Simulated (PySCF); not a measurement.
# BF3: NMR shieldings, part 1 of 2

Aim: compute the NMR shieldings of BF3 (`FB(F)F`).

Computed with PySCF 2.14.0 and routines of our own; the level stands in each step. Atoms count from 0.

**Experimental background.**

Boron trifluoride is a planar molecule of $D_{3h}$ symmetry. A compiled B–F distance, obtained from electron diffraction and infrared data, is $1.313$ Å [8].

Compiled vibrational fundamentals for the isotopologue $^{10}$BF$_3$ are $888\ \mathrm{cm^{-1}}$ for $\nu_1$ ($A_1'$), $718\ \mathrm{cm^{-1}}$ for $\nu_2$ ($A_2''$), $1505\ \mathrm{cm^{-1}}$ for $\nu_3$ ($E'$) and $482\ \mathrm{cm^{-1}}$ for $\nu_4$ ($E'$) [6]. In absolute terms the boron mass matters most for $\nu_3$, which lies some $50\ \mathrm{cm^{-1}}$ lower in the more abundant $^{11}$BF$_3$, whereas $\nu_1$ leaves the boron atom at rest and is almost unaffected. Compared with a static calculation, vibrational averaging lengthens the bond by a few thousandths of an ångström, and anharmonicity places the fundamentals about 1–2 % below the harmonic wavenumbers.

The compiled enthalpy of formation of the gas from the elements is $-271.082\ \mathrm{kcal\,mol^{-1}}$ at 0 K [1] and $-1135.95 \pm 0.8\ \mathrm{kJ\,mol^{-1}}$ at 298.15 K [2]. The standard molar entropy of the gas at 298.15 K is given as $254.12\ \mathrm{J\,mol^{-1}\,K^{-1}}$ [5].

Compiled ionisation energies from ultraviolet photoelectron spectroscopy cover four bands. The first, assigned to $1a_2'$, has an adiabatic energy of $15.57 \pm 0.02$ eV and a vertical energy of $15.95 \pm 0.02$ eV [4]. In the same order, the values are $16.30 \pm 0.01$ and $16.67 \pm 0.01$ eV for $1e''$, $16.92 \pm 0.01$ and $17.14 \pm 0.01$ eV for $3e'$, and $18.98 \pm 0.01$ and $19.13 \pm 0.02$ eV for $1a_2''$ [4]. The assignment of the first three bands is disputed: another study gives them to $3e'$, $1a_2'$ and $1e''$, in that order [4]. The gap between adiabatic and vertical energies narrows from $0.38$ eV in the first band to $0.15$ eV in the last.

Vacuum-ultraviolet absorption was measured with synchrotron radiation on gas enriched in $^{10}$B, at pressures up to 101 kPa; the uncertainty of $\pm 0.25$ nm on each peak reflects the spectrometer resolution [3]. The absorption in this range is very weak. Peaks occur at $137.88$, $139.41$ and $140.76$ nm in one band, and at $154.56$, $157.37$ and $159.95$ nm in a second [3]. A third band has peaks at $193.97$, $195.59$, $197.04$, $198.62$, $200.16$, $201.70$ and $203.37$ nm, tentatively read as a vibrational series of a transition that changes the molecular symmetry [3]. Neighbouring peaks in this band are about $0.05$ eV apart; if the reading is right, they mark vibronic levels, and no single one gives the vertical excitation energy. At shorter wavelengths, earlier work quoted in the same paper found its longest-wavelength distinctive feature at 95 nm, with a peak cross section of 45 Mb [3].

The compiled average dipole polarizability of the ground state is $3.31 \times 10^{-24}\ \mathrm{cm^3}$ [7]. This is well above the usual electronic polarizability, about $2.4 \times 10^{-24}\ \mathrm{cm^3}$, and is unsuited to comparison with a purely electronic result.

Compiled nuclear magnetic resonance data give a $^{19}$F shift of $-131$ ppm relative to CFCl$_3$, a $^{11}$B shift of $10$ ppm relative to Et$_2$O·BF$_3$, and a one-bond $^{11}$B–$^{19}$F coupling of $15$ Hz [9].

Sources

[1] a printed reference work, on thermochemical data of barium, beryllium, bismuth, boron compounds
[2] a printed reference work, on standard thermochemical values of elements and compounds
[3] "High-resolution, vacuum-ultraviolet absorption spectrum of boron trifluoride" (2014, arXiv:1410.4737)
[4] a printed reference work, on ultraviolet photoelectron ionization energies of small molecules
[5] a printed reference work, on thermodynamic functions of common elements and compounds
[6] a printed reference work, on vibrational frequencies of planar XY3 molecules and ions
[7] a printed reference work, on average electric dipole polarizabilities of molecules
[8] a printed reference work, on gas-phase structures of small inorganic molecules
[9] a printed reference work, on NMR chemical shifts and coupling constants of heteronuclei

This is context; the session makes no direct comparison.

### Step 1. The system as given

4 atoms, charge 0, multiplicity 1; geometry from: GFN2-xTB.

### Step 2. NMR shieldings: PBE/x2c-SVPall-2c, spin–orbit

The job: settings as JSON, then the geometry in Å.

```
{"job": {"xc": "PBE", "basis": "x2c-SVPall-2c", "rel": "so", "kind": "hnmr"}, "charge": 0, "multiplicity": 1}
F     -1.105591    -0.560885     0.700206
B      0.002599     0.001294     0.316704
F      1.144974    -0.474101     0.716906
F     -0.031747     1.038466    -0.467115
```

Level: PBE/x2c-SVPall-2c GIAO NMR shielding, X2C with spin-orbit coupling, screened-nuclear two-electron part, Gaussian nuclei, gas phase.

Started as:

```sh
> OMP_NUM_THREADS=1 python heavy_run.py task.json out
```

This one command runs all jobs of the session in turn.

Log:

```text
spin-free SCF
coarse grid: 4344 points
cycle   1  E = -324.1124760826  dE =  4.938e-01  |g| = 7.779e-01  |ddm| = 2.402e+00
cycle   2  E = -323.9184539587  dE =  1.940e-01  |g| = 1.361e+00  |ddm| = 1.211e+00
cycle   3  E = -324.2088767787  dE = -2.904e-01  |g| = 2.190e-02  |ddm| = 7.950e-01
cycle   4  E = -324.2089873001  dE = -1.105e-04  |g| = 8.858e-03  |ddm| = 3.963e-02
cycle   5  E = -324.2090021421  dE = -1.484e-05  |g| = 1.273e-03  |ddm| = 9.309e-03
cycle   6  E = -324.2090023692  dE = -2.271e-07  |g| = 5.190e-04  |ddm| = 9.019e-04
final grid: 46024 points
cycle   7  E = -324.2683551791  dE = -8.179e-05  |g| = 1.883e-03  |ddm| = 1.955e-02
cycle   8  E = -324.2683545114  dE =  6.677e-07  |g| = 2.886e-03  |ddm| = 3.538e-03
cycle   9  E = -324.2683558911  dE = -1.380e-06  |g| = 2.847e-04  |ddm| = 1.884e-03
cycle  10  E = -324.2683559021  dE = -1.101e-08  |g| = 1.401e-04  |ddm| = 3.138e-04
cycle  11  E = -324.2683559050  dE = -2.970e-09  |g| = 4.176e-05  |ddm| = 1.011e-04
converged SCF energy = -324.2683559050
two-component SCF
cycle   1  E = -324.2683514692  dE = -3.243e+02  |FDS-SDF| = 6.037e-03
cycle   2  E = -324.2683657741  dE = -1.430e-05  |FDS-SDF| = 7.505e-05
cycle   3  E = -324.2683657716  dE =  2.510e-09  |FDS-SDF| = 1.457e-04
cycle   4  E = -324.2683657750  dE = -3.410e-09  |FDS-SDF| = 4.897e-06
converged, E = -324.2683657750

Field gradients (au) and densities at the nuclei (bohr^-3)
atom        Vxx        Vyy        Vzz        centre      nuclear mean
  0 F     -0.1752    -1.0792     1.2544        416.696        416.695
  1 B     -0.1147    -0.1147     0.2294         63.559         63.559
  2 F     -0.1754    -1.0790     1.2544        416.696        416.695
  3 F     -0.1755    -1.0791     1.2546        416.696        416.695

Core orbital energies (eV)
atom   shell        mean    spread

Shielding tensors (ppm)
atom      isotropic    diamagn.    paramagn.     s11        s22        s33       span
  0 F       308.04      458.81     -150.77     179.97     358.58     385.58     205.60
  1 B        99.05      209.18     -110.14      90.46     103.33     103.34      12.88
  2 F       308.06      458.80     -150.73     180.00     358.60     385.59     205.59
  3 F       308.08      459.22     -151.14     180.03     358.63     385.59     205.57
```

It took 2 s on 1 thread of Arm Neoverse V2, shared host; peak memory 0.37 GiB.

From this job:

```
                       quantity      value
energy from spin-orbit coupling  0.0000 Eh
```

### Step 3. NMR shieldings: PBE/x2c-SVPall-2c, spin-free

The job: settings as JSON, then the geometry in Å.

```
{"job": {"xc": "PBE", "basis": "x2c-SVPall-2c", "rel": "sf", "kind": "hnmr"}, "charge": 0, "multiplicity": 1}
F     -1.105591    -0.560885     0.700206
B      0.002599     0.001294     0.316704
F      1.144974    -0.474101     0.716906
F     -0.031747     1.038466    -0.467115
```

Level: PBE/x2c-SVPall-2c GIAO NMR shielding, spin-free X2C, Gaussian nuclei, gas phase.

Log:

```text
spin-free SCF
coarse grid: 4344 points
cycle   1  E = -324.1124760826  dE =  4.938e-01  |g| = 7.779e-01  |ddm| = 2.402e+00
cycle   2  E = -323.9184539587  dE =  1.940e-01  |g| = 1.361e+00  |ddm| = 1.211e+00
cycle   3  E = -324.2088767787  dE = -2.904e-01  |g| = 2.190e-02  |ddm| = 7.950e-01
cycle   4  E = -324.2089873001  dE = -1.105e-04  |g| = 8.858e-03  |ddm| = 3.963e-02
cycle   5  E = -324.2090021421  dE = -1.484e-05  |g| = 1.273e-03  |ddm| = 9.309e-03
cycle   6  E = -324.2090023692  dE = -2.271e-07  |g| = 5.190e-04  |ddm| = 9.019e-04
final grid: 46024 points
cycle   7  E = -324.2683551791  dE = -8.179e-05  |g| = 1.883e-03  |ddm| = 1.955e-02
cycle   8  E = -324.2683545114  dE =  6.677e-07  |g| = 2.886e-03  |ddm| = 3.538e-03
cycle   9  E = -324.2683558911  dE = -1.380e-06  |g| = 2.847e-04  |ddm| = 1.884e-03
cycle  10  E = -324.2683559021  dE = -1.101e-08  |g| = 1.401e-04  |ddm| = 3.138e-04
cycle  11  E = -324.2683559050  dE = -2.970e-09  |g| = 4.176e-05  |ddm| = 1.011e-04
converged SCF energy = -324.2683559050
check of the scalar solution
cycle   1  E = -324.2683559050  dE = -3.243e+02  |FDS-SDF| = 4.176e-05
cycle   2  E = -324.2683559044  dE =  6.449e-10  |FDS-SDF| = 7.597e-05
converged, E = -324.2683559044

Field gradients (au) and densities at the nuclei (bohr^-3)
atom        Vxx        Vyy        Vzz        centre      nuclear mean
  0 F     -0.1752    -1.0792     1.2544        416.696        416.695
  1 B     -0.1147    -0.1147     0.2295         63.559         63.559
  2 F     -0.1754    -1.0790     1.2544        416.696        416.695
  3 F     -0.1755    -1.0791     1.2546        416.696        416.694

Core orbital energies (eV)
atom   shell        mean    spread

Shielding tensors (ppm)
atom      isotropic    diamagn.    paramagn.     s11        s22        s33       span
  0 F       308.12      460.50     -152.38     179.65     358.88     385.81     206.16
  1 B        98.46      209.46     -111.00      89.26     103.06     103.07      13.80
  2 F       308.13      460.49     -152.35     179.68     358.90     385.82     206.14
  3 F       308.14      460.91     -152.76     179.69     358.92     385.82     206.13
```

Run time: 1.1 s. Hardware: 1 thread of Arm Neoverse V2, shared host; peak memory 0.37 GiB.

### Step 4. NMR shieldings: PBE/x2c-SVPall-2c in water, spin–orbit

The job: settings as JSON, then the geometry in Å.

```
{"job": {"xc": "PBE", "basis": "x2c-SVPall-2c", "rel": "so", "solvent": "water", "kind": "hnmr"}, "charge": 0, "multiplicity": 1}
F     -1.105591    -0.560885     0.700206
B      0.002599     0.001294     0.316704
F      1.144974    -0.474101     0.716906
F     -0.031747     1.038466    -0.467115
```

Method: PBE/x2c-SVPall-2c GIAO NMR shielding, X2C with spin-orbit coupling, screened-nuclear two-electron part, Gaussian nuclei, IEF-PCM water.

Log:

```text
spin-free SCF
coarse grid: 4344 points
cycle   1  E = -324.1166059929  dE =  4.900e-01  |g| = 7.704e-01  |ddm| = 2.403e+00
cycle   2  E = -323.9353380087  dE =  1.813e-01  |g| = 1.327e+00  |ddm| = 1.174e+00
cycle   3  E = -324.2104733310  dE = -2.751e-01  |g| = 2.028e-02  |ddm| = 7.653e-01
cycle   4  E = -324.2105718742  dE = -9.854e-05  |g| = 7.977e-03  |ddm| = 3.710e-02
cycle   5  E = -324.2105840900  dE = -1.222e-05  |g| = 1.130e-03  |ddm| = 8.526e-03
cycle   6  E = -324.2105842768  dE = -1.869e-07  |g| = 3.783e-04  |ddm| = 7.569e-04
final grid: 46024 points
cycle   7  E = -324.2699415410  dE = -8.189e-05  |g| = 1.741e-03  |ddm| = 1.948e-02
cycle   8  E = -324.2699410811  dE =  4.600e-07  |g| = 2.555e-03  |ddm| = 3.255e-03
cycle   9  E = -324.2699421626  dE = -1.082e-06  |g| = 2.642e-04  |ddm| = 1.687e-03
cycle  10  E = -324.2699421732  dE = -1.064e-08  |g| = 8.058e-05  |ddm| = 2.650e-04
cycle  11  E = -324.2699421741  dE = -8.364e-10  |g| = 4.050e-05  |ddm| = 7.105e-05
converged SCF energy = -324.2699421741
two-component SCF
cycle   1  E = -324.2699377370  dE = -3.243e+02  |FDS-SDF| = 6.037e-03
cycle   2  E = -324.2699520053  dE = -1.427e-05  |FDS-SDF| = 7.573e-05
cycle   3  E = -324.2699520029  dE =  2.417e-09  |FDS-SDF| = 1.448e-04
cycle   4  E = -324.2699520062  dE = -3.327e-09  |FDS-SDF| = 2.353e-06
converged, E = -324.2699520062

Field gradients (au) and densities at the nuclei (bohr^-3)
atom        Vxx        Vyy        Vzz        centre      nuclear mean
  0 F     -0.1949    -1.0679     1.2628        416.679        416.677
  1 B     -0.1156    -0.1156     0.2312         63.552         63.552
  2 F     -0.1952    -1.0677     1.2629        416.679        416.677
  3 F     -0.1953    -1.0678     1.2631        416.679        416.678

Core orbital energies (eV)
atom   shell        mean    spread

Shielding tensors (ppm)
atom      isotropic    diamagn.    paramagn.     s11        s22        s33       span
  0 F       310.04      458.99     -148.95     183.21     361.19     385.73     202.52
  1 B        99.36      208.97     -109.61      90.52     103.77     103.78      13.26
  2 F       310.06      458.98     -148.91     183.24     361.21     385.74     202.51
  3 F       310.08      459.40     -149.32     183.25     361.23     385.75     202.49
```

It took 1.9 s on 1 thread of Arm Neoverse V2, shared host; peak memory 0.37 GiB.

In short:

```
                       quantity      value
energy from spin-orbit coupling  0.0000 Eh
```

(Continued in part 2 of 2.)
